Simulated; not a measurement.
# Al2O3: a line through an energy map

Aim: follow the energy of Al₂O₃ (R-3, No. 148; 10 atoms in the cell) along one coordinate, lattice constant c, with the other held at lattice constant a (and b) = 4.800 Å.

Program: an electronic-structure code. Level of theory: DFT PBE, scalar-relativistic, plane waves, PAW. These are calculated values, not measurements.

17 further runs of the same task are left out: 17 set aside as unsound or not needed. Runs told in other sessions of the task aren't counted.

## 1. The starting structure

The structure is trigonal, space group R-3 (No. 148). Conventional cell: a = 4.849 Å, b = 4.849 Å, c = 13.570 Å, α = 90.00°, β = 90.00°, γ = 120.00°. Al (site symmetry -3) has 6 O at 1.93 Å in its first shell of neighbours. Al (site symmetry -3) has 6 O at 1.94 Å in its first shell of neighbours. Al (site symmetry 3) is surrounded by 6 O at 1.85 to 2.02 Å. O (site symmetry 1) is surrounded by 4 Al at 1.85 to 2.02 Å.

As a file:

```
CELL_PARAMETERS angstrom
2.42440 1.39973 4.52350
-2.42440 1.39973 4.52350
0.00000 -2.79945 4.52350
ATOMIC_POSITIONS crystal
Al 0.00000 0.00000 0.00000
Al 0.50000 0.50000 0.50000
Al 0.69307 0.69307 0.69307
Al 0.30693 0.30693 0.30693
O 0.39626 0.10766 0.72041
O 0.89234 0.27959 0.60374
O 0.27959 0.60374 0.89234
O 0.72041 0.39626 0.10766
O 0.10766 0.72041 0.39626
O 0.60374 0.89234 0.27959
```

It goes back to an entry of the Materials Project, which need not be the stable form.

It is the result of an earlier relaxation at this level (volume 9.21 Å³/atom; gap on the mesh: 5.67 eV).

## 2. What is varied

The energy is mapped over the lattice constants a and c of the conventional cell.

The axes are (1) lattice constant a (and b): 7 values from 4.703 to 4.994 Å; (2) lattice constant c: 7 values from 11.94 to 15.20 Å.

Nothing else is relaxed (fractional coordinates fixed). Energies count from the relaxed crystal. Points are written as (first, second).

## 3. Point (4.800 Å, 11.94 Å)

input.yaml

```yaml
crystal:
  lattice:
    - [2.40015, 1.3857272486, 3.9806666667]
    - [-2.40015, 1.3857272486, 3.9806666667]
    - [0.0, -2.7714544972, 3.9806666667]
  atoms:
    - { symbol: Al, position: [0.0, 0.0, 0.0] }
    - { symbol: Al, position: [0.5, 0.5, 0.5] }
    - { symbol: Al, position: [0.6930720587, 0.6930720587, 0.6930720587] }
    - { symbol: Al, position: [0.3069279413, 0.3069279413, 0.3069279413] }
    - { symbol: O, position: [0.3962553302, 0.1076563051, 0.7204101165] }
    - { symbol: O, position: [0.8923436949, 0.2795898835, 0.6037446698] }
    - { symbol: O, position: [0.2795898835, 0.6037446698, 0.8923436949] }
    - { symbol: O, position: [0.7204101165, 0.3962553302, 0.1076563051] }
    - { symbol: O, position: [0.1076563051, 0.7204101165, 0.3962553302] }
    - { symbol: O, position: [0.6037446698, 0.8923436949, 0.2795898835] }
basis:
  ecutwfc: 520.0
kpoints:
  mp_grid: { grid: [6, 6, 6] }
hamiltonian:
  xc: pbe
  pseudopotentials: { kind: paw, paw: { folder: soft_1 } }
scf:
  occupations: { method: gaussian, width: 0.05 }
output:
  forces: true
  stress: true
  eigenvalues: true
```

The run is started by

```
dft run input.yaml --threads 2 --pin off --max-ram 4096MiB --backend cpu --events-out ev --progress --plain --runs-dir out
```

Standard output, shortened:

```text
Warning: RAYON_NUM_THREADS=2 ignored (pool sized by the plan → 2); use --threads N
[...]
Pseudopotentials: kind: paw
Pseudopotential: Al, paw, valence charge 3, recommended cutoff 420 eV (normal), <dir>
Pseudopotential: O, paw, valence charge 6, recommended cutoff 420 eV (normal), <dir>
Functional definition: PBE
[...]
Crystal: 10 atoms, lattice volume = 79.437 Å³
Basis set: ecut = 520 eV, 2109 PW (Γ), exchange–correlation on 80×80×80 points (8 copies of the dense FFT grid, shifted against one another)
Bands: 34, of which v1, the nominal top of the filled ones, is band 24 counted from 1 (23 counted from 0)
Symmetry: 6 space group operations
Space group: R-3 (ITA 148), of the structure as read, at distance tolerance 4.3e-5 Å
k-points: 40 of 216
[...]
SCF iter   1: F=—  HF=-5571.430231 eV  |F-HF|=—  |Δ(HF+E_count)|=         —  Δρ=1.48e-1  dr2=1.58e1  ethr=3.10e-3  ⟨swp⟩=7.2  Hψ=6972  notcnv=0  defer=7
[...]
SCF iter   8: F=-5566.764241 eV  HF=-5566.764241 eV  |F-HF|=4.56e-9  |Δ(HF+E_count)|=   2.09e-8  Δρ=3.43e-6  dr2=1.19e-8  ethr=2.08e-10  ⟨swp⟩=12.7  Hψ=6912  notcnv=0
[...]
SCF converged after 8 iterations
Free energy (F): -5566.764241 eV
[...]
E sigma→0 (E₀):  -5566.764241 eV
Fermi energy:    12.198159 eV
[...]
--- Forces (eV/Å), atoms counted from 1 ---
  atom   1  Al     0.00000000     0.00000000    -0.00000000
  atom   2  Al     0.00000000     0.00000000     0.00000000
  atom   3  Al     0.00000000     0.00000000     2.05532569
  atom   4  Al    -0.00000000    -0.00000000    -2.05532569
  atom   5  O     -0.15507628    -0.26293762     1.41048569
  atom   6  O      0.15017251    -0.26576881    -1.41048569
  atom   7  O     -0.30524880     0.00283119    -1.41048569
  atom   8  O      0.30524880    -0.00283119     1.41048569
[...]
--- Stress (GPa, compression-positive) ---
       24.598719      -0.000001       0.000000
        0.000001      24.598719       0.000000
       -0.000000       0.000000      70.472858
  P = ⅓ Tr σ = 39.8901 GPa (398.901 kbar)
--- Band table (eV; the first three rows and the last of 40) ---
[...]
```

Wall time 9.6 s (2 threads of Arm Neoverse N1, shared host); peak memory 0.42 GiB.

Energy on the map's scale: 227 meV/atom.

## 4. Point (4.800 Å, 12.48 Å)

Changes to input.yaml since step 3:

```diff
@@ -2,5 +2,5 @@
   lattice:
-    - [2.40015, 1.3857272486, 3.9806666667]
-    - [-2.40015, 1.3857272486, 3.9806666667]
-    - [0.0, -2.7714544972, 3.9806666667]
+    - [2.40015, 1.3857272486, 4.1616333333]
+    - [-2.40015, 1.3857272486, 4.1616333333]
+    - [0.0, -2.7714544972, 4.1616333333]
   atoms:
@@ -29 +29,5 @@
   eigenvalues: true
+  write_density: true
+  write_potential: true
+  elf: true
+  volumetric_format: npy
```

The run is started by

```
dft run input.yaml --threads 2 --pin off --max-ram 4096MiB --backend cpu --events-out ev --progress --plain --runs-dir out
```

Standard output:

```text
Warning: RAYON_NUM_THREADS=2 ignored (pool sized by the plan → 2); use --threads N
Engine: dft, aarch64-unknown-linux-gnu
[... 4 set-up lines as earlier in the session ...]
  parameter kappa = 0.804
  parameter beta = 0.06672455060314922
  exchange = pbe_x(kappa = kappa, mu = beta*pi^2/3)
  correlation = pbe_c(beta = beta)
Crystal: 10 atoms, lattice volume = 83.048 Å³
Basis set: ecut = 520 eV, 2223 PW (Γ), exchange–correlation on 80×80×80 points (8 copies of the dense FFT grid, shifted against one another)
Bands: 34, of which v1, the nominal top of the filled ones, is band 24 counted from 1 (23 counted from 0)
[... 1 set-up line as earlier in the session ...]
Space group: R-3 (ITA 148), of the structure as read, at distance tolerance 4.4e-5 Å
k-points: 40 of 216
Non-local potential: Al, projectors of the file, l = 0: 2, l = 1: 2, l = 2: 1
Non-local potential: O, projectors of the file, l = 0: 2, l = 1: 2, l = 2: 1
PAW form: soft (Blöchl's): semilocal exchange-correlation on the pseudo side does not see the compensation charge
PAW one-centre angular grid: Al, 110 points (default); XC on 64 Gauss nodes
PAW one-centre angular grid: O, 110 points (default); XC on 64 Gauss nodes
Initial density: superposition of atomic densities (chi_scale 0.1, normalization cell, long waves kept (reshape's long-wave potential 0.00 eV rms))
Initial wavefunctions: pseudopotential atomic-orbital guess
Functional: x = pbe(κ = 0.804, μ = 0.2195149727645171), c = pbe(β = 0.06672455060314922)
SCF iter   1: F=—  HF=-5572.358227 eV  |F-HF|=—  |Δ(HF+E_count)|=         —  Δρ=1.40e-1  dr2=1.50e1  ethr=3.10e-3  ⟨swp⟩=7.2  Hψ=6901  notcnv=0  defer=10
preconditioner: auto → none  [insulator: Δε(μ)=7.568 eV  Ē_g=19.097 eV  σ=0.050 eV  W_gap=1.00  n_scr=14 (ndim 8)  ℏωp=28.2 eV  f_vac=0.000  D(μ)=0.00/eV (n_scr^D=0)  ε∞_Penn≈3.2]
SCF iter   2: F=—  HF=-5568.416616 eV  |F-HF|=—  |Δ(HF+E_count)|=    3.94e0  Δρ=6.60e-2  dr2=1.43e0  ethr=3.10e-3  ⟨swp⟩=3.6  Hψ=3571  notcnv=0  defer=165
SCF iter   3: F=—  HF=-5568.027656 eV  |F-HF|=—  |Δ(HF+E_count)|=   3.89e-1  Δρ=2.05e-2  dr2=1.63e-1  ethr=2.98e-3  ⟨swp⟩=2.3  Hψ=2468  notcnv=0  defer=165
SCF iter   4: F=—  HF=-5568.038790 eV  |F-HF|=—  |Δ(HF+E_count)|=   1.11e-2  Δρ=2.87e-3  dr2=7.01e-3  ethr=3.39e-4  ⟨swp⟩=3.1  Hψ=2208  notcnv=0  defer=164
SCF iter   5: F=—  HF=-5568.038054 eV  |F-HF|=—  |Δ(HF+E_count)|=   7.36e-4  Δρ=4.97e-4  dr2=7.80e-5  ethr=1.46e-5  ⟨swp⟩=2.0  Hψ=1916  notcnv=0  defer=164
SCF iter   6: F=—  HF=-5568.038133 eV  |F-HF|=—  |Δ(HF+E_count)|=   7.84e-5  Δρ=1.20e-4  dr2=7.03e-6  ethr=1.63e-7  ⟨swp⟩=2.0  Hψ=2287  notcnv=0  defer=164
SCF iter   7: F=—  HF=-5568.038137 eV  |F-HF|=—  |Δ(HF+E_count)|=   3.68e-6  Δρ=2.73e-5  dr2=4.26e-7  ethr=1.47e-8  ⟨swp⟩=2.0  Hψ=1916  notcnv=0  defer=164
SCF iter   8: F=-5568.038137 eV  HF=-5568.038137 eV  |F-HF|=1.08e-8  |Δ(HF+E_count)|=   3.52e-8  Δρ=4.78e-6  dr2=7.99e-9  ethr=2.08e-10  ⟨swp⟩=18.1  Hψ=11461  notcnv=0
SCF 1 converged in 8 iterations: F = -5568.038137 eV  dr2 = 7.99e-9
SCF converged after 8 iterations
Free energy (F): -5568.038137 eV
Harris-Foulkes:  -5568.038137 eV  (|F-HF|=1.08e-8)
Internal energy: -5568.038137 eV  (E = F + TS)
E sigma→0 (E₀):  -5568.038137 eV
Fermi energy:    11.333645 eV
--- Per-component energies (eV) ---
  E_band       = 67.043538
  E_kinetic    = 1155.628897
  E_local      = -2047.871704  (includes V_loc(G=0)·N_el)
  E_nonlocal   = 355.282051
  E_hartree    = 786.257438
  E_xc         = -595.917239
  E_vxc        = -685.825383  (∫ρ·V_xc dr)
  E_paw        = -2861.234197  (= ΣΔE_a)
  E_vpaw       = -282.685526  (= ΣTr[D̂ρ^β])
  E_aug_tail   = 0.001328  (compensation charges beyond the density's cutoff)
  E_ewald      = -2360.184710
  E_smearing   = -0.000000  (= −TS)
  E_closure    = 0.000000  (closes the sum)
  Σ components = -5568.038137   (vs F -5568.038137, Δ=0.00e0)
--- Forces (eV/Å), atoms counted from 1 ---
  atom   1  Al     0.00000000     0.00000000     0.00000000
  atom   2  Al     0.00000000     0.00000000     0.00000000
  atom   3  Al     0.00000000     0.00000000     1.06895175
  atom   4  Al     0.00000000    -0.00000000    -1.06895175
  atom   5  O     -0.13289499    -0.15518147     0.96564310
  atom   6  O      0.06794360    -0.19268117    -0.96564310
  atom   7  O     -0.20083859     0.03749970    -0.96564310
  atom   8  O      0.20083859    -0.03749970     0.96564310
  atom   9  O     -0.06794360     0.19268117     0.96564310
  atom  10  O      0.13289499     0.15518147    -0.96564310
  max |Σ_I F_I| component: 1.11e-16 eV/Å
--- Stress (GPa, compression-positive) ---
       16.692817      -0.000002       0.000000
        0.000002      16.692817       0.000000
        0.000000       0.000000      43.381328
  P = ⅓ Tr σ = 25.5890 GPa (255.890 kbar)
--- Band table (eV; the first three rows and the last of 40) ---
  k-point 0: bands = ["-11.8329", "-8.8914", "-8.8787", "-8.8787", "-8.8564", "-8.8564", "1.0669", "1.9766", "2.3933", "2.3933", "2.7212", "3.0028", "3.0028", "4.7296", "4.9234", "6.2825", "6.2825", "7.0164", "7.0164", "7.0298", "7.0298", "7.6567", "7.6567", "8.1919", "14.4754", "16.9224", "19.2650", "19.6047", "20.7999", "20.7999", "21.2044", "21.3503", "21.3503", "21.4823"]
  k-point 1: bands = ["-11.6894", "-9.2676", "-9.0604", "-8.8902", "-8.7240", "-8.6722", "1.1120", "1.8028", "2.2266", "2.4337", "2.8623", "3.3206", "3.4816", "5.0330", "5.3586", "5.8594", "6.0779", "6.5505", "6.7806", "6.9890", "7.0453", "7.4861", "7.6833", "8.1641", "15.0704", "17.3287", "18.9742", "19.1871", "20.0638", "20.5809", "20.7692", "21.0796", "21.4929", "22.1295"]
  k-point 2: bands = ["-11.2849", "-9.8818", "-9.2078", "-8.9063", "-8.6673", "-8.5710", "1.1941", "1.5051", "2.4528", "2.7344", "2.9530", "3.9855", "4.3761", "5.1534", "5.2709", "5.3536", "6.0381", "6.1192", "6.3163", "6.8920", "7.0037", "7.2330", "7.6746", "8.0218", "16.2999", "17.7706", "18.3801", "18.9970", "19.0384", "19.9802", "20.3019", "20.8383", "21.1830", "21.6005"]
  k-point 39: bands = ["-11.2906", "-9.7963", "-8.9957", "-8.9957", "-8.7730", "-8.7730", "1.3478", "2.2547", "3.0712", "3.0712", "3.2319", "3.2319", "4.0748", "4.8464", "5.0120", "5.9216", "5.9443", "5.9443", "6.4507", "6.4507", "6.6662", "6.6662", "7.6014", "7.6014", "16.3293", "16.6713", "19.1287", "19.5778", "20.7772", "21.0498", "21.0498", "21.2204", "21.2677", "21.2677"]
```

Run time: 13 s. Hardware: 2 threads of Arm Neoverse N1, shared host; peak memory 0.43 GiB.

Axes a, b and c in the maps are those of this run's conventional cell (a, b, c = 4.800, 4.800, 12.485 Å).

Density in a lattice plane of the grid's cell (edges 4.80 and 12.48 Å, at 0.000 of the third edge), which holds Al and O.

Values in e/Å³, 12 rows by 6 columns:
```
0.11 0.14 0.08 0.77 7.57 0.71
0.03 0.06 0.18 0.15 0.18 0.06
0.09 0.62 7.81 1.14 0.08 0.14
0.06 0.22 0.49 0.30 0.50 0.33
0.24 0.24 0.08 0.42 7.55 1.45
0.05 0.18 0.16 0.07 0.16 0.18
0.24 1.45 7.55 0.42 0.08 0.24
0.06 0.33 0.50 0.30 0.49 0.22
0.09 0.14 0.08 1.14 7.81 0.62
0.03 0.06 0.18 0.15 0.18 0.06
0.11 0.71 7.57 0.77 0.08 0.14
0.04 0.23 0.46 0.29 0.46 0.23
```
Columns run along the first of these edges and rows up along the second, over one cell in 6 and 12 even steps from the bottom left corner. Atoms in the plane (fractional): Al at (0.00, 0.00), Al at (0.00, 0.50), Al at (0.00, 0.31), Al at (1.00, 0.69), O at (0.69, 0.59), O at (0.37, 0.74), O at (0.63, 0.26), O at (0.31, 0.41).

ELF in the same plane.

Values, 12 rows by 6 columns:
```
0.07 0.09 0.03 0.73 0.41 0.81
0.01 0.04 0.32 0.09 0.31 0.06
0.03 0.83 0.39 0.78 0.03 0.10
0.03 0.12 0.51 0.18 0.50 0.43
0.15 0.12 0.03 0.62 0.42 0.82
0.21 0.14 0.30 0.03 0.30 0.14
0.15 0.82 0.42 0.62 0.03 0.12
0.03 0.43 0.50 0.18 0.51 0.12
0.03 0.10 0.03 0.78 0.39 0.83
0.01 0.06 0.31 0.09 0.32 0.04
0.07 0.81 0.41 0.73 0.03 0.09
0.22 0.19 0.51 0.13 0.51 0.19
```
Columns run along the first of these edges and rows up along the second, over one cell in 6 and 12 even steps from the bottom left corner. Atoms in the plane (fractional): Al at (0.00, 0.00), Al at (0.00, 0.50), Al at (0.00, 0.31), Al at (1.00, 0.69), O at (0.69, 0.59), O at (0.37, 0.74), O at (0.63, 0.26), O at (0.31, 0.41).

Both are smooth fields of the valence electrons: close to the nuclei they are not physical.

Outside the cores ELF peaks at 0.86 on the O–Al line, 0.7 Å from O; 0.84 in the shell around O, 0.7 Å from O.

That is 100 meV/atom from the zero.

## 5. Grid point (4.800 Å, 13.03 Å)

Changes to input.yaml since step 4:

```diff
@@ -2,5 +2,5 @@
   lattice:
-    - [2.40015, 1.3857272486, 4.1616333333]
-    - [-2.40015, 1.3857272486, 4.1616333333]
-    - [0.0, -2.7714544972, 4.1616333333]
+    - [2.40015, 1.3857272486, 4.3425666667]
+    - [-2.40015, 1.3857272486, 4.3425666667]
+    - [0.0, -2.7714544972, 4.3425666667]
   atoms:
```

The run is started by

```
dft run input.yaml --threads 2 --pin off --max-ram 4096MiB --backend cpu --events-out ev --progress --plain --runs-dir out
```

Standard output:

```text
[... 33 lines left out ...]
SCF 1 converged in 8 iterations: F = -5568.753132 eV  dr2 = 3.49e-9
SCF converged after 8 iterations
Free energy (F): -5568.753132 eV
Harris-Foulkes:  -5568.753132 eV  (|F-HF|=4.22e-9)
Internal energy: -5568.753132 eV  (E = F + TS)
E sigma→0 (E₀):  -5568.753132 eV
Fermi energy:    10.490772 eV
--- Per-component energies (eV) ---
  E_band       = 44.765525
  E_kinetic    = 1147.104401
  E_local      = -2097.246683  (includes V_loc(G=0)·N_el)
  E_nonlocal   = 353.271921
  E_hartree    = 802.626624
  E_xc         = -593.755883
  E_vxc        = -682.995506  (∫ρ·V_xc dr)
  E_paw        = -2859.436659  (= ΣΔE_a)
  E_vpaw       = -280.623806  (= ΣTr[D̂ρ^β])
  E_aug_tail   = 0.001303  (compensation charges beyond the density's cutoff)
  E_ewald      = -2321.318155
  E_smearing   = -0.000000  (= −TS)
  E_closure    = -0.000000  (closes the sum)
  Σ components = -5568.753132   (vs F -5568.753132, Δ=0.00e0)
--- Forces (eV/Å), atoms counted from 1 ---
  atom   1  Al    -0.00000000     0.00000000    -0.00000000
  atom   2  Al     0.00000000     0.00000000     0.00000000
  atom   3  Al     0.00000000     0.00000000     0.37885352
  atom   4  Al     0.00000000    -0.00000000    -0.37885352
  atom   5  O     -0.08740185    -0.09439430     0.52222831
  atom   6  O      0.03804694    -0.12288937    -0.52222831
  atom   7  O     -0.12544879     0.02849507    -0.52222831
  atom   8  O      0.12544879    -0.02849507     0.52222831
  atom   9  O     -0.03804694     0.12288937     0.52222831
  atom  10  O      0.08740185     0.09439430    -0.52222831
  max |Σ_I F_I| component: 1.11e-16 eV/Å
--- Stress (GPa, compression-positive) ---
       10.711577      -0.000003       0.000000
        0.000003      10.711577       0.000000
        0.000000       0.000000      20.738109
  P = ⅓ Tr σ = 14.0538 GPa (140.538 kbar)
--- Band table (eV; the first three rows and the last of 40) ---
  k-point 0: bands = ["-12.0959", "-9.5106", "-9.2931", "-9.2931", "-9.2774", "-9.2774", "0.6125", "1.6354", "2.0603", "2.0603", "2.3585", "2.6707", "2.6707", "4.1893", "4.4432", "5.8583", "5.8583", "6.3593", "6.3593", "6.4419", "6.4419", "7.1859", "7.1859", "7.3909", "13.5906", "16.3341", "18.5190", "18.9329", "19.5022", "19.5022", "20.0877", "20.4003", "20.4003", "20.6796"]
  k-point 1: bands = ["-11.9570", "-9.6799", "-9.4662", "-9.4378", "-9.1786", "-9.1309", "0.6808", "1.4593", "1.8672", "2.0442", "2.5202", "2.9962", "3.1237", "4.5198", "4.8683", "5.4563", "5.6154", "6.0753", "6.1962", "6.3583", "6.4060", "6.9256", "7.1624", "7.3882", "14.1944", "16.7479", "18.0234", "18.5872", "19.0452", "19.4386", "19.8824", "20.1508", "20.5676", "21.0372"]
  k-point 2: bands = ["-11.5661", "-10.2364", "-9.6094", "-9.4131", "-9.1582", "-9.0713", "0.8225", "1.1419", "2.0768", "2.2948", "2.5804", "3.5884", "4.0109", "4.7532", "4.8012", "4.9158", "5.5274", "5.5949", "5.8812", "6.2522", "6.4341", "6.6372", "7.0910", "7.2695", "15.4593", "17.1871", "17.4115", "17.9786", "18.4406", "19.1960", "19.4618", "19.8648", "20.2616", "20.6358"]
  k-point 39: bands = ["-11.6456", "-10.2459", "-9.3873", "-9.3873", "-9.2056", "-9.2056", "1.0776", "1.8803", "2.6643", "2.6643", "2.8201", "2.8201", "3.4659", "4.2332", "4.3603", "5.3040", "5.3580", "5.3580", "5.8919", "5.8919", "6.3215", "6.3215", "7.1355", "7.1355", "15.7242", "15.7895", "18.3081", "18.7579", "20.0764", "20.0783", "20.0783", "20.1356", "20.4030", "20.4030"]
```

It took 13 s on 2 threads of Arm Neoverse N1, shared host; peak memory 0.43 GiB.

Axes a, b and c in the maps are those of this run's conventional cell (a, b, c = 4.800, 4.800, 13.028 Å).

Density in a lattice plane of the grid's cell (edges 4.80 and 13.03 Å, at 0.000 of the third edge), which holds Al and O.

Ten even steps from '0' (0.03 e/Å³) to '9' (7.61 e/Å³):
```
00000630
00000530
00000000
00010000
00391000
00130000
00000010
00000670
00000220
00000000
00220000
00760000
00100000
00000310
00001930
00000100
00000000
00350000
00360000
00000000
```
Columns run along the first of these edges and rows up along the second, over one cell in 8 and 20 even steps from the bottom left corner. Atoms in the plane (fractional): Al at (0.00, 0.00), Al at (0.00, 0.50), Al at (0.00, 0.31), Al at (0.00, 0.69), O at (0.69, 0.59), O at (0.37, 0.74), O at (0.63, 0.26), O at (0.31, 0.41).

ELF in the same plane.

Ten even steps from '0' (0.01) to '9' (0.84):
```
01007898
00008896
00001650
02795000
08949001
22997000
00021786
11007768
01005998
20220220
08995001
18677001
06871200
20007992
01009498
00005972
00561000
06988000
08987001
20441440
```
Columns run along the first of these edges and rows up along the second, over one cell in 8 and 20 even steps from the bottom left corner. Atoms in the plane (fractional): Al at (0.00, 0.00), Al at (0.00, 0.50), Al at (0.00, 0.31), Al at (0.00, 0.69), O at (0.69, 0.59), O at (0.37, 0.74), O at (0.63, 0.26), O at (0.31, 0.41).

Both are smooth fields of the valence electrons: close to the nuclei they are not physical.

Maxima of ELF outside the ion cores: 0.86 on the O–Al line, 0.7 Å from O; 0.84 in the shell around O, 0.6 Å from O.

On the map this point reads 28 meV/atom.

## 6. Point (4.800 Å, 13.57 Å)

Changes to input.yaml since step 5:

```diff
@@ -2,5 +2,5 @@
   lattice:
-    - [2.40015, 1.3857272486, 4.3425666667]
-    - [-2.40015, 1.3857272486, 4.3425666667]
-    - [0.0, -2.7714544972, 4.3425666667]
+    - [2.40015, 1.3857272486, 4.5234985771]
+    - [-2.40015, 1.3857272486, 4.5234985771]
+    - [0.0, -2.7714544972, 4.5234985771]
   atoms:
@@ -29,5 +29 @@
   eigenvalues: true
-  write_density: true
-  write_potential: true
-  elf: true
-  volumetric_format: npy
```

The run is started by

```
dft run input.yaml --threads 2 --pin off --max-ram 4096MiB --backend cpu --events-out ev --progress --plain --runs-dir out
```

Standard output, shortened:

```text
Warning: RAYON_NUM_THREADS=2 ignored (pool sized by the plan → 2); use --threads N
[...]
[... 4 set-up lines as earlier in the session ...]
[...]
Crystal: 10 atoms, lattice volume = 90.270 Å³
Basis set: ecut = 520 eV, 2399 PW (Γ), exchange–correlation on 80×80×80 points (8 copies of the dense FFT grid, shifted against one another)
Bands: 34, of which v1, the nominal top of the filled ones, is band 24 counted from 1 (23 counted from 0)
[... 1 set-up line as earlier in the session ...]
Space group: R-3 (ITA 148), of the structure as read, at distance tolerance 4.5e-5 Å
k-points: 40 of 216
[...]
SCF iter   1: F=—  HF=-5572.797090 eV  |F-HF|=—  |Δ(HF+E_count)|=         —  Δρ=1.26e-1  dr2=1.39e1  ethr=3.10e-3  ⟨swp⟩=7.1  Hψ=6869  notcnv=0  defer=12
[...]
SCF iter   8: F=-5568.999989 eV  HF=-5568.999989 eV  |F-HF|=5.02e-9  |Δ(HF+E_count)|=   1.27e-7  Δρ=2.40e-6  dr2=4.12e-9  ethr=2.08e-10  ⟨swp⟩=13.3  Hψ=7478  notcnv=0
[...]
SCF converged after 8 iterations
Free energy (F): -5568.999989 eV
[...]
E sigma→0 (E₀):  -5568.999989 eV
Fermi energy:    9.737562 eV
[...]
--- Forces (eV/Å), atoms counted from 1 ---
  atom   1  Al     0.00000000     0.00000000     0.00000000
  atom   2  Al     0.00000000     0.00000000     0.00000000
  atom   3  Al     0.00000000    -0.00000000    -0.07399143
  atom   4  Al    -0.00000000     0.00000000     0.07399143
  atom   5  O     -0.02192899    -0.07224153     0.08971360
  atom   6  O      0.05159850    -0.05511183    -0.08971360
  atom   7  O     -0.07352749    -0.01712970    -0.08971360
  atom   8  O      0.07352749     0.01712970     0.08971360
[...]
--- Stress (GPa, compression-positive) ---
        6.260735      -0.000004      -0.000000
        0.000004       6.260735      -0.000000
       -0.000000      -0.000000       1.713833
  P = ⅓ Tr σ = 4.7451 GPa (47.451 kbar)
--- Band table (eV; the first three rows and the last of 40) ---
[...]
```

Run time: 11 s. Hardware: 2 threads of Arm Neoverse N1, shared host; peak memory 0.43 GiB.

That is 3.5 meV/atom from the zero.

[end of part 1 of 2]
